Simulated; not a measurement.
# CH4BOSb: single points with varied inputs, part 2 of 2

Gaussian basis; the settings change from run to run. The steps go on from the part before.

**8. CAM-B3LYP/def2-mTZVP**

Set apart from the defaults: multiplicity 3, D4 dispersion, high accuracy, the search for lower states set to full.

in.yaml reads:

```yaml
crystal:
  periodic: [false, false, false]
  atoms:
    - {symbol: O, position_ang: [-0.094483, 1.131450, -0.863115]}
    - {symbol: Sb, position_ang: [-1.773386, -0.459920, -0.384646]}
    - {symbol: B, position_ang: [0.291509, 0.434914, 0.348796]}
    - {symbol: C, position_ang: [0.312279, -1.069839, 0.072583]}
    - {symbol: H, position_ang: [-0.310824, 2.054758, -0.694543]}
    - {symbol: H, position_ang: [0.499218, 1.054810, 1.345383]}
    - {symbol: H, position_ang: [0.768197, -1.484637, -0.821335]}
    - {symbol: H, position_ang: [0.399590, -1.718637, 0.941077]}
basis:
  gaussian: {orbitals: def2-mTZVP}
magnetization: {spin_polarized: true, initial_magnetization: 2}
hamiltonian: {xc: {name: CAM-B3LYP}, dispersion: d4}
accuracy: high
scf: {lower_state_search: full}
output: {forces: true}
```

The run is started by

```sh
$ dft run in.yaml --threads 2 --pin off --events-out ev --progress --plain --max-ram 4352MiB
```

What it wrote:

```text
Functional definition: CAM-B3LYP
  name "CAM-B3LYP"
  cite "Yanai, Tew & Handy, Chem. Phys. Lett. 393, 51 (2004) doi:10.1016/j.cplett.2004.06.011"
  cite "Iikura, Tsuneda, Yanai & Hirao, J. Chem. Phys. 115, 3540 (2001) doi:10.1063/1.1383587"
  cite "Becke, Phys. Rev. A 38, 3098 (1988) doi:10.1103/PhysRevA.38.3098"
  cite "Lee, Yang & Parr, Phys. Rev. B 37, 785 (1988) doi:10.1103/PhysRevB.37.785"
  cite "Vosko, Wilk & Nusair, Can. J. Phys. 58, 1200 (1980) doi:10.1139/p80-159"
  parameter alpha = 0.19
  parameter beta = 0.46
  parameter omega = 0.33/bohr
  parameter ac = 0.81
  # Exact exchange under (alpha + beta erf(omega r))/r, Becke's under what is left of 1/r.
  exchange = (1 - alpha - beta)*b88_x + beta*b88_x_sr(omega) + alpha*exact_x + beta*exact_x_lr(omega)
  correlation = (1 - ac)*vwn5_c + ac*lyp_c
2373 factors; integrals over basis functions are off by at most 3.8e-9 eV
486 factors; integrals over basis functions are off by at most 1.9e-9 eV
mean field evaluation 1: about -10352.1454 eV, gradient 4.7e1 eV
mean field evaluation 2: about -10352.2683 eV, gradient 4.7e1 eV
mean field evaluation 4: about -10361.3616 eV, gradient 6.6e0 eV
mean field evaluation 8: about -10361.5771 eV, gradient 6.9e-1 eV
mean field evaluation 16: about -10361.5857 eV, gradient 2.6e-3 eV
mean field evaluation 32: about -10361.5857 eV, gradient 3.5e-7 eV
mean field evaluation 64: about -10361.5857 eV, gradient 8.4e-6 eV
mean field evaluation 96: about -10361.5857 eV, gradient 8.9e-4 eV
mean field -10361.58566958 eV, -380.7812500219 hartree, gradient 5.4e-8 eV, S^2 2.006753; 2 other end points of the search recorded, 0 dependent functions left out
the calculation of the forces begins
reference -10361.58568816 eV, -380.7812507050 hartree; 24, 22 occupied and 86, 88 virtual orbitals, 2373 factors
Total energy: -10361.74090019 eV, -380.7869546419 hartree
Atom 0 at    -0.094483     1.131450    -0.863115 Å, force     1.743716     0.902725     0.685000 eV/Å
Atom 1 at    -1.773386    -0.459920    -0.384646 Å, force    -2.743821    -2.067604    -0.022798 eV/Å
Atom 2 at     0.291509     0.434914     0.348796 Å, force     1.281362     0.157135    -1.138553 eV/Å
Atom 3 at     0.312279    -1.069839     0.072583 Å, force     0.086262     0.815593     0.893558 eV/Å
Atom 4 at    -0.310824     2.054758    -0.694543 Å, force     0.031123     0.247459    -0.104817 eV/Å
Atom 5 at     0.499218     1.054810     1.345383 Å, force    -0.211896    -0.147445    -0.021372 eV/Å
Atom 6 at     0.768197    -1.484637    -0.821335 Å, force    -0.157825     0.152357    -0.079197 eV/Å
Atom 7 at     0.399590    -1.718637     0.941077 Å, force    -0.028922    -0.060219    -0.211821 eV/Å
Dipole moment:     0.080764     0.251242     0.015553 e Å
```

Run time: 35 s. Hardware: 2 threads of Arm Neoverse V1, shared host; peak memory 0.7 GiB.

Largest force 3.436 eV/Å, dipole 1.27 D, ⟨S²⟩ 2.007.

**9. B97M-V/def2-SVP**

This run has atoms shaken by 0.03 Å, high accuracy.

in.yaml reads:

```yaml
crystal:
  periodic: [false, false, false]
  atoms:
    - {symbol: O, position_ang: [-0.103670, 1.120482, -0.880906]}
    - {symbol: Sb, position_ang: [-1.758882, -0.500710, -0.438720]}
    - {symbol: B, position_ang: [0.259267, 0.428784, 0.302602]}
    - {symbol: C, position_ang: [0.344521, -1.079762, 0.074234]}
    - {symbol: H, position_ang: [-0.360312, 2.072553, -0.750893]}
    - {symbol: H, position_ang: [0.512932, 1.034411, 1.352137]}
    - {symbol: H, position_ang: [0.740558, -1.410747, -0.869985]}
    - {symbol: H, position_ang: [0.413298, -1.730717, 0.928589]}
basis:
  gaussian: {orbitals: def2-SVP}
hamiltonian: {xc: {name: B97M-V}}
accuracy: high
output: {forces: true}
```

Same command.

What it wrote:

```text
Functional definition: B97M-V
  name "B97M-V"
  cite "Mardirossian & Head-Gordon, J. Chem. Phys. 142, 074111 (2015) doi:10.1063/1.4907719"
  cite "Becke, J. Chem. Phys. 107, 8554 (1997) doi:10.1063/1.475007"
  cite "Vydrov & Van Voorhis, J. Chem. Phys. 133, 244103 (2010) doi:10.1063/1.3521275"
  # Of w^i u^j: cxij and so on, Table III.
  parameter cx00 = 1.000
  parameter cx01 = 1.308
  parameter cx02 = 1.901
  parameter cx10 = 0.416
  parameter cx11 = 3.070
  parameter css00 = 1.000
  parameter css02 = -1.855
  parameter css10 = -5.668
  parameter css32 = -20.497
  parameter css42 = -20.364
  parameter cos00 = 1.000
  parameter cos01 = 1.573
  parameter cos03 = -6.298
  parameter cos10 = 2.535
  parameter cos32 = -6.427
  parameter b = 6.0
  parameter c = 0.01
  gx(w, u) = cx00 + cx01*u + cx02*u^2 + (cx10 + cx11*u)*w
  gss(w, u) = css00 + css02*u^2 + css10*w + (css32*w^3 + css42*w^4)*u^2
  gos(w, u) = cos00 + cos01*u + cos03*u^3 + cos10*w + cos32*w^3*u^2
  exchange = spin_sum(e_x_unif_s*gx(b97_w, b97_u_x))
  correlation = spin_sum(e_c_pw_mod_same_spin*gss(b97_w, b97_u_same))
      + integral(e_c_pw_mod_opposite_spin*gos(b97_w_opposite, b97_u_opposite)) + vv10(b, c)
2165 factors; integrals over basis functions are off by at most 3.1e-9 eV
mean field evaluation 1: about -10343.3998 eV, gradient 7.4e1 eV
mean field evaluation 2: about -10255.7468 eV, gradient 1.6e2 eV
mean field evaluation 4: about -10357.5845 eV, gradient 2.5e1 eV
mean field evaluation 8: about -10359.1421 eV, gradient 4.3e-1 eV
mean field evaluation 16: about -10359.1427 eV, gradient 8.4e-5 eV
mean field -10359.14269238 eV, -380.6914722659 hartree, gradient 5.2e-8 eV, S^2 0.000000; 0 other end points of the search recorded, 0 dependent functions left out
the calculation of the forces begins
reference -10359.14269712 eV, -380.6914724400 hartree; 23, 23 occupied and 65, 65 virtual orbitals, 2165 factors
Total energy: -10359.14269712 eV, -380.6914724400 hartree
Atom 0 at    -0.103670     1.120482    -0.880906 Å, force    -0.414791     1.621335    -0.693488 eV/Å
Atom 1 at    -1.758882    -0.500710    -0.438720 Å, force    -0.697015    -0.180167     0.025610 eV/Å
Atom 2 at     0.259267     0.428784     0.302602 Å, force     0.760338     0.249064     1.894330 eV/Å
Atom 3 at     0.344521    -1.079762     0.074234 Å, force    -0.473845     0.867880    -0.641939 eV/Å
Atom 4 at    -0.360312     2.072553    -0.750893 Å, force     0.454702    -1.432641    -0.014367 eV/Å
Atom 5 at     0.512932     1.034411     1.352137 Å, force    -0.293000    -0.201909    -0.668349 eV/Å
Atom 6 at     0.740558    -1.410747    -0.869985 Å, force     0.452649    -0.567712    -0.211417 eV/Å
Atom 7 at     0.413298    -1.730717     0.928589 Å, force     0.210962    -0.355850     0.309619 eV/Å
Dipole moment:    -0.082572     0.212189    -0.072081 e Å
```

It took 43 s on 2 threads of Arm Neoverse V1, shared host; peak memory 0.49 GiB.

Largest force 2.056 eV/Å, dipole 1.15 D.

**10. LC-wPBE/def2-SVP**

Set apart from the defaults: the search for lower states set to full.

in.yaml reads:

```yaml
crystal:
  periodic: [false, false, false]
  atoms:
    - {symbol: O, position_ang: [-0.094483, 1.131450, -0.863115]}
    - {symbol: Sb, position_ang: [-1.773386, -0.459920, -0.384646]}
    - {symbol: B, position_ang: [0.291509, 0.434914, 0.348796]}
    - {symbol: C, position_ang: [0.312279, -1.069839, 0.072583]}
    - {symbol: H, position_ang: [-0.310824, 2.054758, -0.694543]}
    - {symbol: H, position_ang: [0.499218, 1.054810, 1.345383]}
    - {symbol: H, position_ang: [0.768197, -1.484637, -0.821335]}
    - {symbol: H, position_ang: [0.399590, -1.718637, 0.941077]}
basis:
  gaussian: {orbitals: def2-SVP}
hamiltonian: {xc: {name: LC-wPBE}}
scf: {lower_state_search: full}
output: {forces: true}
```

Same command.

What it wrote:

```text
Functional definition: LC-wPBE
  name "LC-wPBE"
  cite "Vydrov & Scuseria, J. Chem. Phys. 125, 234109 (2006) doi:10.1063/1.2409292"
  cite "Heyd & Scuseria, J. Chem. Phys. 120, 7274 (2004) doi:10.1063/1.1668634"
  cite "Ernzerhof & Perdew, J. Chem. Phys. 109, 3313 (1998) doi:10.1063/1.476928"
  cite "Perdew, Burke & Ernzerhof, Phys. Rev. Lett. 77, 3865 (1996) doi:10.1103/PhysRevLett.77.3865"
  parent pbe
  parameter omega = 0.4/bohr
  exchange = pbe_x_sr(omega) + exact_x_lr(omega)
  correlation = pbe_c
1003 factors; their error is unknown
307 factors; integrals over basis functions are off by at most 1.8e-5 eV
mean field evaluation 1: about -10353.2807 eV, gradient 4.6e1 eV
mean field evaluation 2: about -10353.0459 eV, gradient 4.9e1 eV
mean field evaluation 4: about -10358.1213 eV, gradient 3.0e0 eV
mean field evaluation 8: about -10358.1548 eV, gradient 1.3e-1 eV
mean field evaluation 16: about -10358.1311 eV, gradient 6.1e-4 eV
mean field -10358.13112511 eV, -380.6542978544 hartree, gradient 5.3e-5 eV, S^2 0.000000; 0 other end points of the search recorded, 0 dependent functions left out
the calculation of the forces begins
reference -10358.13112512 eV, -380.6542978546 hartree; 23, 23 occupied and 65, 65 virtual orbitals, 1003 factors
Total energy: -10358.13112512 eV, -380.6542978546 hartree
Atom 0 at    -0.094483     1.131450    -0.863115 Å, force     0.040287    -0.125509     0.141854 eV/Å
Atom 1 at    -1.773386    -0.459920    -0.384646 Å, force     0.042412    -0.121427    -0.005446 eV/Å
Atom 2 at     0.291509     0.434914     0.348796 Å, force     0.012389    -0.099110    -0.471604 eV/Å
Atom 3 at     0.312279    -1.069839     0.072583 Å, force    -0.362909     0.242356     0.059753 eV/Å
Atom 4 at    -0.310824     2.054758    -0.694543 Å, force     0.013073     0.180642     0.009395 eV/Å
Atom 5 at     0.499218     1.054810     1.345383 Å, force     0.048536     0.170516     0.265156 eV/Å
Atom 6 at     0.768197    -1.484637    -0.821335 Å, force     0.150229    -0.069286    -0.257288 eV/Å
Atom 7 at     0.399590    -1.718637     0.941077 Å, force     0.055984    -0.178183     0.258181 eV/Å
Dipole moment:    -0.025656     0.227033     0.022574 e Å
```

Run time: 2.1 s. Hardware: 2 threads of Arm Neoverse V1, shared host.

Largest force 0.482 eV/Å, dipole 1.10 D.

**11. The runs in one table**

```
               level  charge  multiplicity               geometry  functions  energy (eV)   time
    SVWN5/def2-TZVPP       1             2                relaxed        199   -10315.291  2.6 s
    wB97/def2-mTZVPP       0             1                 scaled        118   -10364.081    6 s
   PBEsol/def2-TZVPP       0             3                relaxed        199   -10337.432    5 s
    B97M-V/def2-SVPD       0             1                relaxed        127   -10359.549  6.5 s
      MP2/def2-TZVPP       0             1                relaxed        199   -10341.025    6 s
   PBE-QIDH/def2-SVP       0             1  relaxed, point charge         88   -10346.720    6 s
CAM-B3LYP/def2-mTZVP       0             3                relaxed        110   -10361.741   35 s
     B97M-V/def2-SVP       0             1                 shaken         88   -10359.143   43 s
    LC-wPBE/def2-SVP       0             1                relaxed         88   -10358.131  2.1 s
```

**12. Outcome**

What follows sums up all 2 parts.

| quantity | value |
| --- | --- |
| runs | 9 |
| quickest | LC-wPBE/def2-SVP, 2.1 s |
| slowest | B97M-V/def2-SVP, 43 s |
| spread of total energies, same state and geometry | 18.5 eV |
| dipole, same state and geometry | 0.88 to 1.10 D |

In words: B97M-V/def2-SVP took 20 times as long as LC-wPBE/def2-SVP. The jobs differ in tasks and options as well as level. The totals spread over 19 eV; they can't be compared across methods or bases. At the PBE0-D4/def2-TZVP geometry and in the same state, runs without warnings or point charges leave forces up to 0.48 eV/Å (LC-wPBE/def2-SVP), against 2.1 eV/Å where the atoms were moved.
